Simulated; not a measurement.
# TiOF (sextet): PBE, r2SCAN, PBE0, B3LYP, r2SCAN0, wB97M-V over vertical spin and charge gaps, def2-SVP, part 2 of 3

Gaussian basis; def2-SVP, all electrons in the functionals.

**15. PBE0, charge 1, quintet**

The input, in.yaml:

```yaml
crystal:
  periodic: [false, false, false]
  atoms:
    - {symbol: Ti, position_ang: [0.000000, 0.000000, 0.256100]}
    - {symbol: O, position_ang: [0.000000, 0.000000, -2.318800]}
    - {symbol: F, position_ang: [0.000000, 0.000000, 2.062700]}
basis:
  gaussian: {orbitals: def2-SVP}
total_charge: 1
magnetization: {spin_polarized: true, initial_magnetization: 4}
hamiltonian: {xc: {name: PBE0}}
output: {forces: true, orbitals: {seedname: orbitals}}
```

Run with:

```console
> dft run in.yaml --threads 1 --pin off --events-out ev --progress --plain --max-ram 2816MiB --backend cpu
```

What it wrote:

```text
Functional definition: PBE0
  name "PBE0"
  cite "Adamo & Barone, J. Chem. Phys. 110, 6158 (1999) doi:10.1063/1.478522"
  cite "Perdew, Burke & Ernzerhof, Phys. Rev. Lett. 77, 3865 (1996) doi:10.1103/PhysRevLett.77.3865"
  parent pbe
  parameter a = 0.25
  parameter kappa = 0.804
  parameter beta = 0.06672455060314922
  exchange = (1 - a)*pbe_x(kappa = kappa, mu = beta*pi^2/3) + a*exact_x
  correlation = pbe_c(beta = beta)
602 factors; integrals over basis functions are off by at most 1.2e-3 eV
mean field evaluation 1: about -27839.9706 eV, gradient 5.5e1 eV
mean field evaluation 2: about -27514.8851 eV, gradient 1.6e2 eV
mean field evaluation 4: about -27848.4411 eV, gradient 1.8e1 eV
mean field evaluation 8: about -27849.8798 eV, gradient 2.8e-1 eV
mean field evaluation 16: about -27849.8804 eV, gradient 2.2e-4 eV
mean field evaluation 32: about -27850.9527 eV, gradient 7.3e-6 eV
mean field evaluation 64: about -27850.9464 eV, gradient 1.1e0 eV
mean field -27850.95267333 eV, -1023.5036326912 hartree, gradient 7.2e-6 eV, S^2 6.007325; 7 other end points of the search recorded, 0 dependent functions left out
the calculation of the forces begins
reference -27850.95275390 eV, -1023.5036356520 hartree; 21, 17 occupied and 38, 42 virtual orbitals, 602 factors
Total energy: -27850.95275390 eV, -1023.5036356520 hartree
Atom 0 at     0.000000     0.000000     0.256100 Å, force    -0.000002    -0.000003     1.719299 eV/Å
Atom 1 at     0.000000     0.000000    -2.318800 Å, force     0.000000     0.000002     0.121726 eV/Å
Atom 2 at     0.000000     0.000000     2.062700 Å, force     0.000002     0.000000    -1.841025 eV/Å
Dipole moment:    -0.000000     0.000000    -1.002609 e Å
```

Wall time 8.5 s (1 thread of AMD EPYC 7R13, shared host).

From the report: ⟨S²⟩ of the determinant 6.007 (pure quintet: 6.00).

From charge 0, sextet: +145.8 kcal/mol.

The fields below are evaluated on a grid from the run's orbitals.

Frontier orbitals at PBE0/def2-SVP (alpha spin), with the share of their density that lies nearest to each atom:

```csv
orbital,energy (eV),lies on
HOMO,-12.05,Ti1 94 %
LUMO,-8.46,Ti1 87 %; F3 7 %
```

ELF in a plane through or near 3 of the atoms.

Ten even steps from ' ' (0.00) to '@' (0.94):
```
                                                        
                                                        
                                                        
                                                        
                                      ..                
        ............          ..    ::--::..            
        --==++======..      --==....++**++==..          
      ::**##%%####%%--  ..--##%%--::##%%%%**--..        
      --##@@@@**%%@@==  ==####%%==--%%%%%%%%==..        
      ==%%@@@@..##@@++  ++%%==++====##--%%%%==::        
      ==%%@@@@::##@@++  ++##++++++==##--##%%==::        
      --##@@@@**%%@@==  ++%%****----%%%%@@%%==..        
      ::++##%%######--  ==####++..::%%%%%%**--..        
        --==========..  --++==..  ::****++==..          
        ............    ::--..    ..====::..            
                        ..::        ....                
                        ....                            
                                                        
                                                        
                                                        
```
The map spans 9.8 Å across and 5.2 Å up, centred on the molecule. Atoms in the plane (x, y in Å): Ti1 (0.3, 0.0), O2 (-2.3, 0.0), F3 (2.1, 0.0).

log10 of the density (e/Å³) in the same plane.

Values, 10 rows by 14 columns:
```
-4.0 -4.0 -4.0 -4.0 -4.0 -4.0 -4.0 -3.7 -3.7 -4.0 -4.0 -4.0 -4.0 -4.0
-4.0 -4.0 -3.9 -3.2 -3.1 -3.2 -3.2 -2.6 -2.5 -2.8 -3.3 -4.0 -4.0 -4.0
-4.0 -4.0 -2.8 -2.1 -2.0 -2.3 -2.5 -1.8 -1.7 -1.8 -2.0 -3.0 -4.0 -4.0
-4.0 -3.2 -1.7 -0.8 -0.8 -1.4 -1.3 -0.4 -0.8 -0.7 -0.7 -1.7 -3.6 -4.0
-4.0 -2.6 -1.0  0.4  0.4 -0.7 -0.1  1.1  0.1  0.5  0.5 -1.0 -2.9 -4.0
-4.0 -2.5 -0.9  0.7  0.8 -0.6  0.1  1.9  0.3  0.8  0.8 -0.9 -2.8 -4.0
-4.0 -2.8 -1.3 -0.2 -0.1 -1.0 -0.4  0.4 -0.4  0.0 -0.1 -1.3 -3.2 -4.0
-4.0 -3.7 -2.2 -1.4 -1.4 -1.7 -1.3 -1.0 -1.5 -1.2 -1.3 -2.3 -4.0 -4.0
-4.0 -4.0 -3.1 -2.4 -2.3 -2.4 -1.9 -1.8 -2.1 -2.1 -2.4 -3.4 -4.0 -4.0
-4.0 -4.0 -4.0 -4.0 -3.9 -3.5 -2.9 -2.8 -3.0 -3.5 -4.0 -4.0 -4.0 -4.0
```
The map spans 9.8 Å across and 5.2 Å up, centred on the molecule. Atoms in the plane (x, y in Å): Ti1 (0.3, 0.0), O2 (-2.3, 0.0), F3 (2.1, 0.0).

On the surface of density 0.002 e/bohr³ the electrostatic potential runs from 2.13 V near F3 to 12.17 V near Ti1.

The spin density lies nearest to O2 50 %; Ti1 49 %.

**16. PBE0, charge 1, septet**

in.yaml: that of step 15 with these lines changed.

```diff
@@ -9,4 +9,4 @@
 total_charge: 1
-magnetization: {spin_polarized: true, initial_magnetization: 4}
+magnetization: {spin_polarized: true, initial_magnetization: 6}
 hamiltonian: {xc: {name: PBE0}}
-output: {forces: true, orbitals: {seedname: orbitals}}
+output: {orbitals: {seedname: orbitals}}
```

Launched as before.

What it wrote, cut to the lines that bear on the results:

```text
Functional definition: PBE0
  name "PBE0"
  cite "Adamo & Barone, J. Chem. Phys. 110, 6158 (1999) doi:10.1063/1.478522"
  cite "Perdew, Burke & Ernzerhof, Phys. Rev. Lett. 77, 3865 (1996) doi:10.1103/PhysRevLett.77.3865"
  parent pbe
[...]
602 factors; integrals over basis functions are off by at most 1.2e-3 eV
[...]
mean field -27844.81860594 eV, -1023.2782098725 hartree, gradient 3.6e-6 eV, S^2 12.006799; 10 other end points of the search recorded, 0 dependent functions left out
reference -27844.81864571 eV, -1023.2782113339 hartree; 22, 16 occupied and 37, 43 virtual orbitals, 602 factors
Total energy: -27844.81864571 eV, -1023.2782113339 hartree
```

It took 42 s on 1 thread of AMD EPYC 7R13, shared host.

From the report: ⟨S²⟩ of the determinant 12.007 (pure septet: 12.00).

From charge 0, sextet: +287.3 kcal/mol.

**17. B3LYP, charge 0, sextet**

in.yaml: that of step 16 with these lines changed.

```diff
@@ -8,5 +8,3 @@
   gaussian: {orbitals: def2-SVP}
-total_charge: 1
-magnetization: {spin_polarized: true, initial_magnetization: 6}
-hamiltonian: {xc: {name: PBE0}}
-output: {orbitals: {seedname: orbitals}}
+magnetization: {spin_polarized: true, initial_magnetization: 5}
+hamiltonian: {xc: {name: B3LYP}}
```

Launched as before.

What it wrote, cut to the lines that bear on the results:

```text
Functional definition: B3LYP
  name "B3LYP"
  cite "Stephens, Devlin, Chabalowski & Frisch, J. Phys. Chem. 98, 11623 (1994) doi:10.1021/j100096a001"
  cite "Becke, Phys. Rev. A 38, 3098 (1988) doi:10.1103/PhysRevA.38.3098"
  cite "Lee, Yang & Parr, Phys. Rev. B 37, 785 (1988) doi:10.1103/PhysRevB.37.785"
  cite "Vosko, Wilk & Nusair, Can. J. Phys. 58, 1200 (1980) doi:10.1139/p80-159"
[...]
602 factors; integrals over basis functions are off by at most 1.2e-3 eV
[...]
mean field -27867.76065628 eV, -1024.1213146718 hartree, gradient 1.7e-5 eV, S^2 8.756099; 9 other end points of the search recorded, 0 dependent functions left out
reference -27867.76089872 eV, -1024.1213235812 hartree; 22, 17 occupied and 37, 42 virtual orbitals, 602 factors
Total energy: -27867.76089872 eV, -1024.1213235812 hartree
```

Wall time 8.5 s (1 thread of AMD EPYC 7R13, shared host).

From the report: ⟨S²⟩ of the determinant 8.756 (pure sextet: 8.75).

**18. B3LYP, charge 0, quartet**

in.yaml: that of step 17 with these lines changed.

```diff
@@ -8,3 +8,3 @@
   gaussian: {orbitals: def2-SVP}
-magnetization: {spin_polarized: true, initial_magnetization: 5}
+magnetization: {spin_polarized: true, initial_magnetization: 3}
 hamiltonian: {xc: {name: B3LYP}}
```

Launched as before.

What it wrote, cut to the lines that bear on the results:

```text
Functional definition: B3LYP
  name "B3LYP"
  cite "Stephens, Devlin, Chabalowski & Frisch, J. Phys. Chem. 98, 11623 (1994) doi:10.1021/j100096a001"
  cite "Becke, Phys. Rev. A 38, 3098 (1988) doi:10.1103/PhysRevA.38.3098"
  cite "Lee, Yang & Parr, Phys. Rev. B 37, 785 (1988) doi:10.1103/PhysRevB.37.785"
  cite "Vosko, Wilk & Nusair, Can. J. Phys. 58, 1200 (1980) doi:10.1139/p80-159"
[...]
602 factors; integrals over basis functions are off by at most 1.2e-3 eV
[...]
mean field -27869.94145368 eV, -1024.2014574979 hartree, gradient 4.6e-6 eV, S^2 3.756177; 6 other end points of the search recorded, 0 dependent functions left out
reference -27869.94174413 eV, -1024.2014681717 hartree; 21, 18 occupied and 38, 41 virtual orbitals, 602 factors
Total energy: -27869.94174413 eV, -1024.2014681717 hartree
```

Run time: 10 s. Hardware: 1 thread of AMD EPYC 7R13, shared host.

From the report: ⟨S²⟩ of the determinant 3.756 (pure quartet: 3.75).

From charge 0, sextet: -50.3 kcal/mol.

**19. B3LYP, charge 0, octet**

in.yaml: that of step 18 with these lines changed.

```diff
@@ -8,3 +8,3 @@
   gaussian: {orbitals: def2-SVP}
-magnetization: {spin_polarized: true, initial_magnetization: 3}
+magnetization: {spin_polarized: true, initial_magnetization: 7}
 hamiltonian: {xc: {name: B3LYP}}
```

Same command.

What it wrote, cut to the lines that bear on the results:

```text
Functional definition: B3LYP
  name "B3LYP"
  cite "Stephens, Devlin, Chabalowski & Frisch, J. Phys. Chem. 98, 11623 (1994) doi:10.1021/j100096a001"
  cite "Becke, Phys. Rev. A 38, 3098 (1988) doi:10.1103/PhysRevA.38.3098"
  cite "Lee, Yang & Parr, Phys. Rev. B 37, 785 (1988) doi:10.1103/PhysRevB.37.785"
  cite "Vosko, Wilk & Nusair, Can. J. Phys. 58, 1200 (1980) doi:10.1139/p80-159"
[...]
602 factors; integrals over basis functions are off by at most 1.2e-3 eV
[...]
mean field -27859.51740108 eV, -1023.8183806305 hartree, gradient 8.3e-6 eV, S^2 15.755888; 11 other end points of the search recorded, 0 dependent functions left out
reference -27859.51761737 eV, -1023.8183885791 hartree; 23, 16 occupied and 36, 43 virtual orbitals, 602 factors
Total energy: -27859.51761737 eV, -1023.8183885791 hartree
```

Run time: 31 s. Hardware: 1 thread of AMD EPYC 7R13, shared host.

From the report: ⟨S²⟩ of the determinant 15.756 (pure octet: 15.75).

From charge 0, sextet: +190.1 kcal/mol.

**20. B3LYP, charge 1, quintet**

in.yaml: that of step 19 with these lines changed.

```diff
@@ -8,3 +8,4 @@
   gaussian: {orbitals: def2-SVP}
-magnetization: {spin_polarized: true, initial_magnetization: 7}
+total_charge: 1
+magnetization: {spin_polarized: true, initial_magnetization: 4}
 hamiltonian: {xc: {name: B3LYP}}
```

Same command.

What it wrote, cut to the lines that bear on the results:

```text
Functional definition: B3LYP
  name "B3LYP"
  cite "Stephens, Devlin, Chabalowski & Frisch, J. Phys. Chem. 98, 11623 (1994) doi:10.1021/j100096a001"
  cite "Becke, Phys. Rev. A 38, 3098 (1988) doi:10.1103/PhysRevA.38.3098"
  cite "Lee, Yang & Parr, Phys. Rev. B 37, 785 (1988) doi:10.1103/PhysRevB.37.785"
  cite "Vosko, Wilk & Nusair, Can. J. Phys. 58, 1200 (1980) doi:10.1139/p80-159"
[...]
602 factors; integrals over basis functions are off by at most 1.2e-3 eV
[...]
mean field -27861.39929305 eV, -1023.8875388850 hartree, gradient 1.0e-5 eV, S^2 6.006940; 6 other end points of the search recorded, 0 dependent functions left out
reference -27861.39958963 eV, -1023.8875497838 hartree; 21, 17 occupied and 38, 42 virtual orbitals, 602 factors
Total energy: -27861.39958963 eV, -1023.8875497838 hartree
```

It took 6.5 s on 1 thread of AMD EPYC 7R13, shared host.

From the report: ⟨S²⟩ of the determinant 6.007 (pure quintet: 6.00).

From charge 0, sextet: +146.7 kcal/mol.

**21. B3LYP, charge 1, septet**

in.yaml: that of step 20 with these lines changed.

```diff
@@ -9,3 +9,3 @@
 total_charge: 1
-magnetization: {spin_polarized: true, initial_magnetization: 4}
+magnetization: {spin_polarized: true, initial_magnetization: 6}
 hamiltonian: {xc: {name: B3LYP}}
```

Same command.

What it wrote, cut to the lines that bear on the results:

```text
Functional definition: B3LYP
  name "B3LYP"
  cite "Stephens, Devlin, Chabalowski & Frisch, J. Phys. Chem. 98, 11623 (1994) doi:10.1021/j100096a001"
  cite "Becke, Phys. Rev. A 38, 3098 (1988) doi:10.1103/PhysRevA.38.3098"
  cite "Lee, Yang & Parr, Phys. Rev. B 37, 785 (1988) doi:10.1103/PhysRevB.37.785"
  cite "Vosko, Wilk & Nusair, Can. J. Phys. 58, 1200 (1980) doi:10.1139/p80-159"
[...]
602 factors; integrals over basis functions are off by at most 1.2e-3 eV
[...]
mean field -27855.25014321 eV, -1023.6615617965 hartree, gradient 9.7e-6 eV, S^2 12.007949; 10 other end points of the search recorded, 0 dependent functions left out
reference -27855.25037706 eV, -1023.6615703901 hartree; 22, 16 occupied and 37, 43 virtual orbitals, 602 factors
Total energy: -27855.25037706 eV, -1023.6615703901 hartree
```

Run time: 25 s. Hardware: 1 thread of AMD EPYC 7R13, shared host.

From the report: ⟨S²⟩ of the determinant 12.008 (pure septet: 12.00).

From charge 0, sextet: +288.5 kcal/mol.

**22. r2SCAN0, charge 0, sextet**

in.yaml: that of step 21 with these lines changed.

```diff
@@ -8,4 +8,3 @@
   gaussian: {orbitals: def2-SVP}
-total_charge: 1
-magnetization: {spin_polarized: true, initial_magnetization: 6}
-hamiltonian: {xc: {name: B3LYP}}
+magnetization: {spin_polarized: true, initial_magnetization: 5}
+hamiltonian: {xc: {name: r2SCAN0}}
```

Same command.

What it wrote, cut to the lines that bear on the results:

```text
Functional definition: r2SCAN0
  name "r2SCAN0"
  cite "Bursch, Neugebauer, Ehlert & Grimme, J. Chem. Phys. 156, 134105 (2022) doi:10.1063/5.0086040"
  cite "Furness, Kaplan, Ning, Perdew & Sun, J. Phys. Chem. Lett. 11, 8208 (2020) doi:10.1021/acs.jpclett.0c02405"
  cite "Furness, Kaplan, Ning, Perdew & Sun, J. Phys. Chem. Lett. 11, 9248 (2020) doi:10.1021/acs.jpclett.0c03077"
  parent r2scan
[...]
602 factors; integrals over basis functions are off by at most 1.2e-3 eV
[...]
mean field -27863.55612338 eV, -1023.9668009376 hartree, gradient 2.0e-5 eV, S^2 8.759639; 6 other end points of the search recorded, 0 dependent functions left out
reference -27863.55615970 eV, -1023.9668022724 hartree; 22, 17 occupied and 37, 42 virtual orbitals, 602 factors
Total energy: -27863.55615970 eV, -1023.9668022724 hartree
```

Run time: 13 s. Hardware: 1 thread of AMD EPYC 7R13, shared host; peak memory 0.25 GiB.

From the report: ⟨S²⟩ of the determinant 8.760 (pure sextet: 8.75).

**23. r2SCAN0, charge 0, quartet**

in.yaml: that of step 22 with these lines changed.

```diff
@@ -8,3 +8,3 @@
   gaussian: {orbitals: def2-SVP}
-magnetization: {spin_polarized: true, initial_magnetization: 5}
+magnetization: {spin_polarized: true, initial_magnetization: 3}
 hamiltonian: {xc: {name: r2SCAN0}}
```

Launched as before.

What it wrote, cut to the lines that bear on the results:

```text
Functional definition: r2SCAN0
  name "r2SCAN0"
  cite "Bursch, Neugebauer, Ehlert & Grimme, J. Chem. Phys. 156, 134105 (2022) doi:10.1063/5.0086040"
  cite "Furness, Kaplan, Ning, Perdew & Sun, J. Phys. Chem. Lett. 11, 8208 (2020) doi:10.1021/acs.jpclett.0c02405"
  cite "Furness, Kaplan, Ning, Perdew & Sun, J. Phys. Chem. Lett. 11, 9248 (2020) doi:10.1021/acs.jpclett.0c03077"
  parent r2scan
[...]
602 factors; integrals over basis functions are off by at most 1.2e-3 eV
[...]
mean field -27865.35239433 eV, -1024.0328126774 hartree, gradient 2.6e-6 eV, S^2 3.757376; 5 other end points of the search recorded, 0 dependent functions left out
reference -27865.35245050 eV, -1024.0328147415 hartree; 21, 18 occupied and 38, 41 virtual orbitals, 602 factors
Total energy: -27865.35245050 eV, -1024.0328147415 hartree
```

Wall time 35 s (1 thread of AMD EPYC 7R13, shared host); peak memory 0.26 GiB.

From the report: ⟨S²⟩ of the determinant 3.757 (pure quartet: 3.75).

From charge 0, sextet: -41.4 kcal/mol.

**24. r2SCAN0, charge 1, quintet**

in.yaml: that of step 23 with these lines changed.

```diff
@@ -8,3 +8,4 @@
   gaussian: {orbitals: def2-SVP}
-magnetization: {spin_polarized: true, initial_magnetization: 3}
+total_charge: 1
+magnetization: {spin_polarized: true, initial_magnetization: 4}
 hamiltonian: {xc: {name: r2SCAN0}}
```

Same command.

What it wrote, cut to the lines that bear on the results:

```text
Functional definition: r2SCAN0
  name "r2SCAN0"
  cite "Bursch, Neugebauer, Ehlert & Grimme, J. Chem. Phys. 156, 134105 (2022) doi:10.1063/5.0086040"
  cite "Furness, Kaplan, Ning, Perdew & Sun, J. Phys. Chem. Lett. 11, 8208 (2020) doi:10.1021/acs.jpclett.0c02405"
  cite "Furness, Kaplan, Ning, Perdew & Sun, J. Phys. Chem. Lett. 11, 9248 (2020) doi:10.1021/acs.jpclett.0c03077"
  parent r2scan
[...]
602 factors; integrals over basis functions are off by at most 1.2e-3 eV
[...]
mean field -27857.17055575 eV, -1023.7321356554 hartree, gradient 1.1e-5 eV, S^2 6.009735; 10 other end points of the search recorded, 0 dependent functions left out
reference -27857.17060784 eV, -1023.7321375696 hartree; 21, 17 occupied and 38, 42 virtual orbitals, 602 factors
Total energy: -27857.17060784 eV, -1023.7321375696 hartree
```

It took 17 s on 1 thread of AMD EPYC 7R13, shared host; peak memory 0.25 GiB.

From the report: ⟨S²⟩ of the determinant 6.010 (pure quintet: 6.00).

From charge 0, sextet: +147.3 kcal/mol.

**25. wB97M-V, charge 0, sextet**

in.yaml: that of step 24 with these lines changed.

```diff
@@ -8,4 +8,4 @@
   gaussian: {orbitals: def2-SVP}
-total_charge: 1
-magnetization: {spin_polarized: true, initial_magnetization: 4}
-hamiltonian: {xc: {name: r2SCAN0}}
+magnetization: {spin_polarized: true, initial_magnetization: 5}
+hamiltonian: {xc: {name: wB97M-V}}
+output: {orbitals: {seedname: orbitals}}
```

Same command.

What it wrote, cut to the lines that bear on the results:

```text
Functional definition: wB97M-V
  name "wB97M-V"
  cite "Mardirossian & Head-Gordon, J. Chem. Phys. 144, 214110 (2016) doi:10.1063/1.4952647"
  cite "Becke, J. Chem. Phys. 107, 8554 (1997) doi:10.1063/1.475007"
  cite "Vydrov & Van Voorhis, J. Chem. Phys. 133, 244103 (2010) doi:10.1063/1.3521275"
  # Of w^i u^j: cxij and so on, Table III.
[...]
  gx(w, u) = 1 - cx + cx01*u + cx10*w
[...]
602 factors; integrals over basis functions are off by at most 1.2e-3 eV
110 factors; integrals over basis functions are off by at most 3.2e-4 eV
[...]
mean field -27864.48299579 eV, -1024.0008628702 hartree, gradient 2.0e-5 eV, S^2 8.756626; 7 other end points of the search recorded, 0 dependent functions left out
reference -27864.48305668 eV, -1024.0008651079 hartree; 22, 17 occupied and 37, 42 virtual orbitals, 602 factors
Total energy: -27864.48305668 eV, -1024.0008651079 hartree
```

Wall time 27 s (1 thread of AMD EPYC 7R13, shared host); peak memory 0.36 GiB.

From the report: ⟨S²⟩ of the determinant 8.757 (pure sextet: 8.75).

**26. wB97M-V, charge 0, quartet**

in.yaml: that of step 25 with these lines changed.

```diff
@@ -8,3 +8,3 @@
   gaussian: {orbitals: def2-SVP}
-magnetization: {spin_polarized: true, initial_magnetization: 5}
+magnetization: {spin_polarized: true, initial_magnetization: 3}
 hamiltonian: {xc: {name: wB97M-V}}
```

The command is unchanged.

What it wrote, cut to the lines that bear on the results:

```text
Functional definition: wB97M-V
  name "wB97M-V"
  cite "Mardirossian & Head-Gordon, J. Chem. Phys. 144, 214110 (2016) doi:10.1063/1.4952647"
  cite "Becke, J. Chem. Phys. 107, 8554 (1997) doi:10.1063/1.475007"
  cite "Vydrov & Van Voorhis, J. Chem. Phys. 133, 244103 (2010) doi:10.1063/1.3521275"
  # Of w^i u^j: cxij and so on, Table III.
[...]
  gx(w, u) = 1 - cx + cx01*u + cx10*w
[...]
602 factors; integrals over basis functions are off by at most 1.2e-3 eV
110 factors; integrals over basis functions are off by at most 3.2e-4 eV
[...]
mean field -27866.63751778 eV, -1024.0800400930 hartree, gradient 8.9e-6 eV, S^2 3.758895; 6 other end points of the search recorded, 0 dependent functions left out
reference -27866.63763141 eV, -1024.0800442689 hartree; 21, 18 occupied and 38, 41 virtual orbitals, 602 factors
Total energy: -27866.63763141 eV, -1024.0800442689 hartree
```

Run time: 77 s. Hardware: 1 thread of AMD EPYC 7R13, shared host; peak memory 0.36 GiB.

From the report: ⟨S²⟩ of the determinant 3.759 (pure quartet: 3.75).

From charge 0, sextet: -49.7 kcal/mol.

**27. wB97M-V, charge 0, octet**

in.yaml: that of step 26 with these lines changed.

```diff
@@ -8,3 +8,3 @@
   gaussian: {orbitals: def2-SVP}
-magnetization: {spin_polarized: true, initial_magnetization: 3}
+magnetization: {spin_polarized: true, initial_magnetization: 7}
 hamiltonian: {xc: {name: wB97M-V}}
```

Same command.

What it wrote, cut to the lines that bear on the results:

```text
Functional definition: wB97M-V
  name "wB97M-V"
  cite "Mardirossian & Head-Gordon, J. Chem. Phys. 144, 214110 (2016) doi:10.1063/1.4952647"
  cite "Becke, J. Chem. Phys. 107, 8554 (1997) doi:10.1063/1.475007"
  cite "Vydrov & Van Voorhis, J. Chem. Phys. 133, 244103 (2010) doi:10.1063/1.3521275"
  # Of w^i u^j: cxij and so on, Table III.
[...]
  gx(w, u) = 1 - cx + cx01*u + cx10*w
[...]
602 factors; integrals over basis functions are off by at most 1.2e-3 eV
110 factors; integrals over basis functions are off by at most 3.2e-4 eV
[...]
mean field -27856.18954459 eV, -1023.6960841604 hartree, gradient 9.8e-6 eV, S^2 15.754968; 8 other end points of the search recorded, 0 dependent functions left out
reference -27856.18960355 eV, -1023.6960863271 hartree; 23, 16 occupied and 36, 43 virtual orbitals, 602 factors
Total energy: -27856.18960355 eV, -1023.6960863271 hartree
```

Run time: 3.6 min. Hardware: 1 thread of AMD EPYC 7R13, shared host; peak memory 0.39 GiB.

From the report: ⟨S²⟩ of the determinant 15.755 (pure octet: 15.75).

From charge 0, sextet: +191.3 kcal/mol.

(Continued in part 3 of 3.)
